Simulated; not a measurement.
# InCl3: short molecular dynamics, part 2 of 2

This session takes InCl3 and sets out to run short molecular dynamics at set temperatures.

DFT PBEsol, scalar-relativistic, plane waves, PAW. The steps go on from the part before.

### Step 7. The last frame on a finer mesh

Contents of input.yaml:

```yaml
crystal:
  lattice:
    - [0.0, 0.0, 6.9126786942]
    - [9.7148657057, 0.0, 0.0]
    - [-4.8574328528, 8.4133204955, 0.0]
  atoms:
    - { symbol: In, position: [0.1186233246, 0.6557668977, 0.3291453708] }
    - { symbol: In, position: [0.6161568443, 0.6834681823, 0.3222303526] }
    - { symbol: In, position: [0.3759482514, 0.3248115716, 0.6732819536] }
    - { symbol: In, position: [0.8883712735, 0.3250519976, 0.6508905716] }
    - { symbol: Cl, position: [0.3796185383, 0.8065570023, 0.2384935089] }
    - { symbol: Cl, position: [0.8813074672, 0.7672144008, 0.1982568452] }
    - { symbol: Cl, position: [0.3709533027, 0.4520798036, 0.2704851813] }
    - { symbol: Cl, position: [0.8578459968, 0.4591346076, 0.2021943964] }
    - { symbol: Cl, position: [0.3780010327, 0.7865869466, 0.5520913936] }
    - { symbol: Cl, position: [0.8593847336, 0.755198896, 0.5684501953] }
    - { symbol: Cl, position: [0.1446114151, 0.2506450373, 0.8028405582] }
    - { symbol: Cl, position: [0.6776219368, 0.1929974899, 0.7562021336] }
    - { symbol: Cl, position: [0.1430251443, 0.5641029958, 0.8102266959] }
    - { symbol: Cl, position: [0.591381142, 0.5458681448, 0.7997782678] }
    - { symbol: Cl, position: [0.1109260926, 0.201511748, 0.4278224865] }
    - { symbol: Cl, position: [0.6082391743, 0.2534110034, 0.4523544215] }
basis:
  ecutwfc: 420
kpoints:
  mp_grid: { grid: [4, 3, 3] }
hamiltonian:
  xc: pbesol
scf:
  occupations: { method: fermi_dirac, width: 0.1034 }
output:
  forces: true
  stress: true
  eigenvalues: true
  populations: true
  write_density: true
  write_potential: true
  elf: true
  volumetric_format: npy
```

Started as:

```
$ dft run input.yaml --threads 4 --pin off --max-ram 5120MiB --backend cpu --events-out ev --progress --plain --runs-dir out
```

The log of the run, shortened:

```text
Warning: RAYON_NUM_THREADS=4 ignored (pool sized by the plan → 4); use --threads N
[...]
Pseudopotentials: kind: paw
Pseudopotential: In, paw, valence charge 13, recommended cutoff 420 eV (normal), In.paw
Pseudopotential: Cl, paw, valence charge 7, recommended cutoff 420 eV (normal), Cl.paw
Functional definition: PBEsol
[...]
Crystal: 16 atoms, lattice volume = 565.003 Å³
Basis set: ecut = 420 eV, 11051 PW (Γ), exchange–correlation on 96×144×144 points (8 copies of the dense FFT grid, shifted against one another)
Bands: 84, of which v1, the nominal top of the filled ones, is band 68 counted from 1 (67 counted from 0)
Symmetry: 1 space group operations
Space group: P1 (ITA 1), of the structure as read, at distance tolerance 8.3e-5 Å
k-points: 19 of 36 (time reversal used)
[...]
SCF iter   1: F=—  HF=-34845.844011 eV  |F-HF|=—  |Δ(HF+E_count)|=         —  Δρ=3.35e-3  dr2=7.09e-2  ethr=1.77e-3  ⟨swp⟩=6.1  Hψ=6229  notcnv=0  defer=51
[...]
WARN: The output density's exchange-correlation potential varies sharply where the density is thin. Do not read a vacuum level from v_tot or v_xc, or from such a field of the output density. On a cell that repeats whose density bears no net charge and no dipole along the vacuum's axis use [...]
  atom   2  In    -0.60563263     0.92083573     0.58980919
  atom   3  In     0.20714953    -0.27713007     0.41898058
  atom   4  In     0.47853161     0.90803015    -0.47527828
  atom   5  Cl     0.08405714    -0.58892191    -0.53565777
  atom   6  Cl     0.45878462     0.50198576     0.25663769
  atom   7  Cl    -0.02981595    -0.80510830    -0.04820518
  atom   8  Cl    -1.12734816    -0.45390265    -0.16139061
[...]
--- Stress (GPa, compression-positive) ---
        1.466240       0.451888       0.067563
        0.451888      -0.135970      -0.113883
        0.067563      -0.113883      -0.950625
  P = ⅓ Tr σ = 0.1265 GPa (1.265 kbar)
--- Band table (eV; the first three rows and the last of 19) ---
[...]
--- Löwdin populations: 16 sites ---
  site symbol       q [e]
     0     In     12.2006
     1     In     12.1949
     2     In     12.1872
     3     In     12.2022
     4     Cl      7.2006
     5     Cl      7.2169
     6     Cl      7.2192
     7     Cl      7.1914
     8     Cl      7.2249
     9     Cl      7.2660
    10     Cl      7.1806
    11     Cl      7.2430
    12     Cl      7.2548
    13     Cl      7.2277
    14     Cl      7.2093
    15     Cl      7.1993
  spilling = 0.004275 (of n_electrons = 136.000000)
```

Run time: 62 s. Hardware: 4 threads of Arm Neoverse N1, shared host; peak memory 1.7 GiB.

By site:

```csv
atom,Löwdin electrons
In1,12.20
In2,12.19
In3,12.19
In4,12.20
Cl5,7.20
Cl6,7.22
Cl7,7.22
Cl8,7.19
Cl9,7.22
Cl10,7.27
Cl11,7.18
Cl12,7.24
Cl13,7.25
Cl14,7.23
Cl15,7.21
Cl16,7.20
```

The Löwdin counts miss 0.58 of the 136 electrons, which the atomic orbitals do not span, so they are no charges.

Density in a lattice plane of the grid's cell (edges 9.71 and 9.71 Å, at 0.371 of the third edge), which holds In and Cl.

Ten even steps from ' ' (0.00 e/Å³) to '@' (10.01 e/Å³):
```
                                                
                                                
                                                
                                                
                ::::..                          
              ==@@**..                          
            ::%%@@--                            
            ..--..                  ........    
                                  ....  ..      
                                  ......        
                                                
                                                
                      ....                      
                    ........          ......    
                  ....  ..          ..    ..    
                  ......            ......      
                                    ....        
                                                
                                                
                                                
```
Columns run along the first of these edges and rows up along the second, over one cell in 24 and 20 even steps from the bottom left corner. Atoms in the plane (fractional): In at (0.32, 0.67), Cl at (0.81, 0.24), Cl at (0.45, 0.27), Cl at (0.79, 0.55).

ELF in the same plane.

Values, 12 rows by 12 columns:
```
0.00 0.00 0.01 0.04 0.07 0.02 0.02 0.03 0.02 0.01 0.00 0.00
0.00 0.00 0.03 0.14 0.14 0.11 0.09 0.06 0.03 0.00 0.00 0.03
0.04 0.01 0.07 0.16 0.20 0.23 0.12 0.05 0.01 0.02 0.35 0.41
0.12 0.01 0.11 0.20 0.00 0.22 0.06 0.01 0.04 0.74 0.87 0.82
0.05 0.01 0.14 0.24 0.22 0.08 0.01 0.01 0.73 0.86 0.77 0.85
0.01 0.01 0.08 0.12 0.08 0.01 0.02 0.05 0.79 0.70 0.84 0.26
0.10 0.01 0.03 0.04 0.02 0.27 0.74 0.19 0.34 0.50 0.08 0.33
0.22 0.01 0.01 0.01 0.27 0.89 0.83 0.58 0.08 0.35 0.85 0.88
0.08 0.00 0.00 0.07 0.83 0.62 0.77 0.35 0.30 0.78 0.51 0.85
0.01 0.00 0.01 0.42 0.87 0.89 0.62 0.05 0.71 0.88 0.89 0.53
0.00 0.00 0.03 0.29 0.55 0.38 0.03 0.07 0.60 0.75 0.45 0.05
0.00 0.00 0.00 0.00 0.00 0.00 0.00 0.01 0.01 0.01 0.00 0.00
```
Columns run along the first of these edges and rows up along the second, over one cell in 12 and 12 even steps from the bottom left corner. Atoms in the plane (fractional): In at (0.32, 0.67), Cl at (0.81, 0.24), Cl at (0.45, 0.27), Cl at (0.79, 0.55).

Both are smooth fields of the valence electrons: close to the nuclei they are not physical.

The highest ELF values outside the cores: 0.91 beside Cl, off the lines to its neighbours, 0.8 Å from Cl; 0.88 in the shell around Cl, 0.8 Å from Cl.

Against the trajectory's mesh the free energy moves by +3.4 meV/atom and the forces by up to 0.032 eV/Å.

### Step 8. Results

The summary covers parts 1 to 2.

```
                                                 quantity                value
               mean temperature, second half (1200 K run)   508 K, spread 62 K
                  mean pressure, second half (1200 K run)              0.7 GPa
mean potential energy above the perfect cell (1200 K run)          94 meV/atom
       mean square move, first to last frame (1200 K run)  Cl 0.10, In 0.03 Å²
      largest change of the conserved energy (1200 K run)        0.32 meV/atom
```

**Reading.** Over the second half of the 1200 K run the temperature averages 508 K, with a standard deviation of 62 K; without a thermostat part of the starting kinetic energy has gone into potential energy. The conserved energy moves by 0.32 meV/atom, 0.2 % of the kinetic energy at the starting temperature, which is small. Among the stored frames no atom gets farther than 0.5 Å from its first place (drift of the whole removed), against a shortest distance of 2.60 Å, so within this short run the atoms stay near their sites. The coarse mesh of the trajectory leaves force errors of up to 0.03 eV/Å. Runs this short are not equilibrated, so the means are rough.
